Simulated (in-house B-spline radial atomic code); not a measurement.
# Yb²⁷⁺: ionisation energy by several methods

Aim: the ionisation energy of Yb²⁷⁺ by several methods, each as the difference of two self-consistent energies (Yb²⁷⁺ and the next ion, [Kr] 4d6).

Method: Dirac-Coulomb, several functionals; spherical all-electron atom at the radial basis limit. Code: in-house B-spline radial atomic code version 1.

### 1 What is computed

| Property | Result |
| --- | --- |
| element | ytterbium (Z = 70) |
| charge | +27 |
| electrons | 43 |
| configuration | [Kr] 4d7 |
| nucleus | Fermi, rms radius 5.311 fm |

Outer shells as boxes (Hund's rule):

[Kr] 4d7
```
[Kr] core
4d [↑↓][↑↓][↑ ][↑ ][↑ ]
```

The boxes only draw the filling; these runs are spin-restricted and spherical.

### 2 LDA (VWN5)

Settings, as recorded:

```ini
Z = 70
electrons = 43.0
configuration = [Kr] 4d7
hamiltonian = dirac
method = lda,vwn
spin_polarised = False
nucleus = fermi
rms_radius = 5.3108
mass_number = 174
atomic_mass = 173.938867545
speed_of_light = 137.035999084
```

Results of the run (chosen fields of its result record, rounded):

```text
{
  "status": "converged",
  "scf [iteration, energy, orbital gradient]": [
    [1, -13663.7286391, 4.59],
    [2, -13716.7495297, 1.17],
    [3, -13721.8460618, 0.402],
    [4, -13722.4667239, 0.136],
    [5, -13722.5399439, 0.0453],
    [6, -13722.5486362, 0.000855],
    [7, -13722.5486393, 2.26e-05],
    [8, -13722.5486393, 4.89e-07]
  ],
  "energy [hartree]": {"total": -13722.5486393, "kinetic": 15277.8125086, "nuclear": -32547.5688706, "coulomb": 3795.90926397, "xc": -248.701541349},
  "breit [hartree]": {"gaunt": 15.75323, "retardation": -1.661525, "frequency_dependence": -0.2482997},
  "qed [hartree]": {"self_energy": 11.32981, "uehling": -2.000613, "wichmann_kroll": 0.07294807},
  "recoil [hartree]": 0.02767459,
  "total_with_corrections [hartree]": -13699.2754143,
  "orbitals [hartree, bohr; first row names the columns]": [
    ["name", "occ", "eps", "<r>", "<r^2>", "<1/r>", "r_max", "density_at_nucleus", "small_component", "breit_shift", "self_energy", "hyperfine_A/g_I (MHz)"],
    ["1s1/2", 2.0, -2279.3915, 0.019678, 0.00053078, 80.545, 0.01238, 399960.0, 0.068867, 7.4397, 4.5606, 130910000.0],
    ["2s1/2", 2.0, -414.60313, 0.082821, 0.0081654, 19.445, 0.070834, 55204.0, 0.015449, 0.95041, 0.64979, 17132000.0],
    ["2p1/2", 2.0, -397.18685, 0.068761, 0.0058665, 19.428, 0.05298, 2955.9, 0.015528, 1.4878, 0.035117, 5460100.0],
    ["2p3/2", 4.0, -358.77637, 0.07626, 0.007079, 16.681, 0.05941, "-", 0.014178, 1.0392, 0.075653, 642350.0],
    ["3s1/2", 2.0, -119.84942, 0.21557, 0.053209, 7.1593, 0.19958, 12309.0, 0.0050614, 0.20994, 0.14909, 3789400.0],
    ["3p1/2", 2.0, -112.1894, 0.20525, 0.049012, 7.0784, 0.18727, 734.15, 0.0050069, 0.31285, 0.012413, 1198300.0],
    ["3p3/2", 4.0, -103.95379, 0.21894, 0.055542, 6.3769, 0.2005, "-", 0.0046307, 0.21885, 0.01966, 141110.0],
    ["3d3/2", 4.0, -90.912219, 0.19232, 0.043376, 6.2596, 0.1577, "-", 0.0045032, 0.17854, -0.0010324, 72238.0],
    ["3d5/2", 6.0, -89.111319, 0.19654, 0.045163, 6.0905, 0.16138, "-", 0.0043974, 0.14018, 0.0035371, 28689.0],
    ["4s1/2", 2.0, -47.885219, 0.45584, 0.23378, 3.2416, 0.4401, 3515.6, 0.0019257, 0.059586, 0.042442, 1080300.0],
    ["4p1/2", 2.0, -44.693159, 0.45626, 0.23583, 3.1623, 0.43815, 210.2, 0.0018634, 0.085533, 0.0034374, 333780.0],
    ["4p3/2", 4.0, -42.398094, 0.47936, 0.25991, 2.931, 0.46174, "-", 0.0017443, 0.059499, 0.0054898, 39807.0],
    ["4d3/2", 2.8, -37.118637, 0.47633, 0.25974, 2.7934, 0.45061, "-", 0.0016154, 0.044372, -0.0001862, 19070.0],
    ["4d5/2", 4.2, -36.643702, 0.48304, 0.26687, 2.7396, 0.45741, "-", 0.0015847, 0.033891, 0.0010087, 7603.3]
  ],
  "sum_r [bohr^k]": {"-1": 464.9862, "1": 11.41759, "2": 4.755541},
  "density_at_nucleus [bohr^-3]": 949785.0,
  "radius_at_0.001 [bohr]": 1.283,
  "radius_enclosing [bohr]": {"0.5": 0.2067, "0.9": 0.5522, "0.99": 0.8033},
  "slater [hartree]": {
    "F0(4p1/2,4p1/2)": 1.9649,
    "F0(4p1/2,4p3/2)": 1.9147,
    "G2(4p1/2,4p3/2)": 0.98437,
    "F0(4p1/2,4d3/2)": 1.921,
    "G1(4p1/2,4d3/2)": 1.245,
    "F0(4p1/2,4d5/2)": 1.9067,
    "G3(4p1/2,4d5/2)": 0.78218,
    "F0(4p3/2,4p3/2)": 1.8696,
    "F2(4p3/2,4p3/2)": 0.97714,
    "F0(4p3/2,4d3/2)": 1.8742,
    "F2(4p3/2,4d3/2)": 0.96212,
    "G1(4p3/2,4d3/2)": 1.1912,
    "G3(4p3/2,4d3/2)": 0.76261,
    "F0(4p3/2,4d5/2)": 1.8613,
    "F2(4p3/2,4d5/2)": 0.95726,
    "G1(4p3/2,4d5/2)": 1.1935,
    "G3(4p3/2,4d5/2)": 0.76264,
    "F0(4d3/2,4d3/2)": 1.8837,
    "F2(4d3/2,4d3/2)": 0.96089,
    "F0(4d3/2,4d5/2)": 1.8703,
    "F2(4d3/2,4d5/2)": 0.95474,
    "G2(4d3/2,4d5/2)": 0.95136,
    "G4(4d3/2,4d5/2)": 0.64637,
    "F0(4d5/2,4d5/2)": 1.8573,
    "F2(4d5/2,4d5/2)": 0.9493,
    "F4(4d5/2,4d5/2)": 0.64488
  },
  "ionisation_energy [hartree]": 37.6948173,
  "ionisation_energy_with_corrections [hartree]": 37.6795268
}
```

Wall time 0.61 s (1 thread, shared host).

The run also solves the next ion with the same method; the record keeps the difference, ionisation_energy. radius_at_0.001 is where the density falls to 0.001 electrons per bohr³.

Radial density 4πr²n(r) and radial functions P(r) = rR(r):

```
r (bohr)      4πr²n    4p3/2    4d5/2
 0.00151      11.57   0.0056   0.0000
 0.00218      19.82   0.0110   0.0001
 0.00316      32.73   0.0217   0.0003
 0.00457      50.68   0.0422   0.0008
 0.00661      71.99   0.0803   0.0024
 0.00957      90.72   0.1476   0.0067
  0.0138      97.82   0.2566   0.0179
  0.0200      91.14   0.4173   0.0466
  0.0290      87.61   0.6040   0.1144
  0.0420      107.9   0.7171   0.2565
  0.0607      126.5   0.5677   0.5054
  0.0879      106.3  -0.0083   0.8296
   0.127      101.0  -0.7894   1.0065
   0.184      109.3  -0.9614   0.6318
   0.266      57.10   0.1185  -0.4419
   0.385      44.72   1.4969  -1.4925
   0.558      32.31   1.5044  -1.4582
   0.807      4.719   0.5626  -0.6188
    1.17    0.08418   0.0666  -0.0936
    1.69  9.720e-05   0.0017  -0.0036
```

On the record's full grid the radial density has clear maxima near r = 0.014, 0.061, 0.15, 0.46 bohr.

X-ray form factor of the spherical density:

| sinθ/λ (1/Å) | f (electrons) |
| --- | --- |
| 0 | 43.000 |
| 0.1 | 42.652 |
| 0.2 | 41.636 |
| 0.3 | 40.034 |
| 0.4 | 37.967 |
| 0.6 | 33.034 |
| 0.8 | 27.988 |
| 1 | 23.634 |
| 1.4 | 17.820 |
| 1.8 | 14.508 |
| 2.5 | 10.228 |
| 4 | 5.370 |
| 6 | 3.583 |

### 3 relativistic LDA

Settings: those of step 2 with these lines changed.

```diff
@@ -4,3 +4,3 @@
 hamiltonian = dirac
-method = lda,vwn
+method = lda_x_rel,vwn
 spin_polarised = False
```

Result record:

```text
{
  "status": "converged",
  "iterations": 8,
  "energy [hartree]": {"total": -13696.9350422, "kinetic": 15197.3397612, "nuclear": -32461.4036765, "coulomb": 3789.81591884, "xc": -222.687045782},
  "qed [hartree]": {"self_energy": 11.24086, "uehling": -1.983164, "wichmann_kroll": 0.07234684},
  "recoil [hartree]": 0.02765404,
  "orbitals [hartree, bohr; first row names the columns]": [
    ["name", "occ", "eps", "<r>"],
    ["1s1/2", 2.0, -2266.1943, 0.019749],
    ["2s1/2", 2.0, -412.80547, 0.083073],
    ["2p1/2", 2.0, -395.70104, 0.06896],
    ["2p3/2", 4.0, -357.71403, 0.076423],
    ["3s1/2", 2.0, -119.4813, 0.21609],
    ["3p1/2", 2.0, -111.9113, 0.20567],
    ["3p3/2", 4.0, -103.75688, 0.21929],
    ["3d3/2", 4.0, -90.822656, 0.19252],
    ["3d5/2", 6.0, -89.031213, 0.19673],
    ["4s1/2", 2.0, -47.786867, 0.45667],
    ["4p1/2", 2.0, -44.623638, 0.45693],
    ["4p3/2", 4.0, -42.348353, 0.4799],
    ["4d3/2", 2.8, -37.101205, 0.47659],
    ["4d5/2", 4.2, -36.628271, 0.48328]
  ],
  "sum_r [bohr^k]": {"-1": 463.7551, "1": 11.43144, "2": 4.765647},
  "ionisation_energy [hartree]": 37.6782728
}
```

Wall time 0.59 s (1 thread, shared host).

### 4 RPBE, a GGA

Settings: those of step 3 with these lines changed.

```diff
@@ -4,3 +4,3 @@
 hamiltonian = dirac
-method = lda_x_rel,vwn
+method = rpbe,pbe
 spin_polarised = False
```

Result record:

```text
{
  "status": "converged",
  "iterations": 9,
  "energy [hartree]": {"total": -13732.1418143, "kinetic": 15292.6219111, "nuclear": -32563.1096957, "coulomb": 3796.73601534, "xc": -258.390044965},
  "breit [hartree]": {"gaunt": 15.76965, "retardation": -1.662024, "frequency_dependence": -0.2486717},
  "qed [hartree]": {"self_energy": 11.35592, "uehling": -2.005807, "wichmann_kroll": 0.07310979},
  "recoil [hartree]": 0.02770593,
  "total_with_corrections [hartree]": -13708.8319261,
  "orbitals [hartree, bohr; first row names the columns]": [
    ["name", "occ", "eps", "<r>"],
    ["1s1/2", 2.0, -2281.4331, 0.019663],
    ["2s1/2", 2.0, -414.89086, 0.082765],
    ["2p1/2", 2.0, -397.28901, 0.068741],
    ["2p3/2", 4.0, -358.83859, 0.076241],
    ["3s1/2", 2.0, -119.93163, 0.21531],
    ["3p1/2", 2.0, -112.21717, 0.20509],
    ["3p3/2", 4.0, -103.96788, 0.21875],
    ["3d3/2", 4.0, -90.903566, 0.19223],
    ["3d5/2", 6.0, -89.101666, 0.19645],
    ["4s1/2", 2.0, -47.933437, 0.45568],
    ["4p1/2", 2.0, -44.713732, 0.45633],
    ["4p3/2", 4.0, -42.429223, 0.47915],
    ["4d3/2", 2.8, -37.120296, 0.4765],
    ["4d5/2", 4.2, -36.647819, 0.48315]
  ],
  "sum_r [bohr^k]": {"-1": 465.2083, "1": 11.41475, "2": 4.7526},
  "ionisation_energy [hartree]": 37.6972728,
  "ionisation_energy_with_corrections [hartree]": 37.6819557
}
```

Run time: 0.93 s. Hardware: 1 thread, shared host.

### 5 Results

| method | rung | total energy (hartree) | ΔSCF (eV) | −ε highest (eV) | ΔSCF less tabulated (eV) |
| --- | --- | --- | --- | --- | --- |
| LDA (VWN5) | LDA | -13722.5486 | 1025.73 | 997.13 (4d5/2) | +6.73 |
| relativistic LDA | LDA | -13696.9350 | 1025.28 | 996.71 (4d5/2) | +6.28 |
| RPBE | GGA | -13732.1418 | 1025.80 | 997.24 (4d5/2) | +6.80 |

Tables give 1019 ± 4 eV (tabulated theoretical; NIST Atomic Spectra Database) for the ionisation energy. relativistic LDA misses by +6.28 eV, the least, and RPBE by +6.80 eV (0.67 %), the most. All methods miss on the same side by much the same amount, which points to something that they share. Open shells are averaged (over orientations, and over spins where the run is restricted), while tables refer to the lowest levels.

Members of this set that are not shown: 1 used exact exchange with fractional occupations of an open shell, which is unsound here.

Cost against accuracy (CPU time on one thread of a shared host; * marks runs that also wrote radial tables):

| method | CPU time | miss (eV) |
| --- | --- | --- |
| relativistic LDA | 0.59 s | +6.28 |
| LDA (VWN5)* | 0.61 s | +6.73 |
| RPBE | 0.93 s | +6.80 |
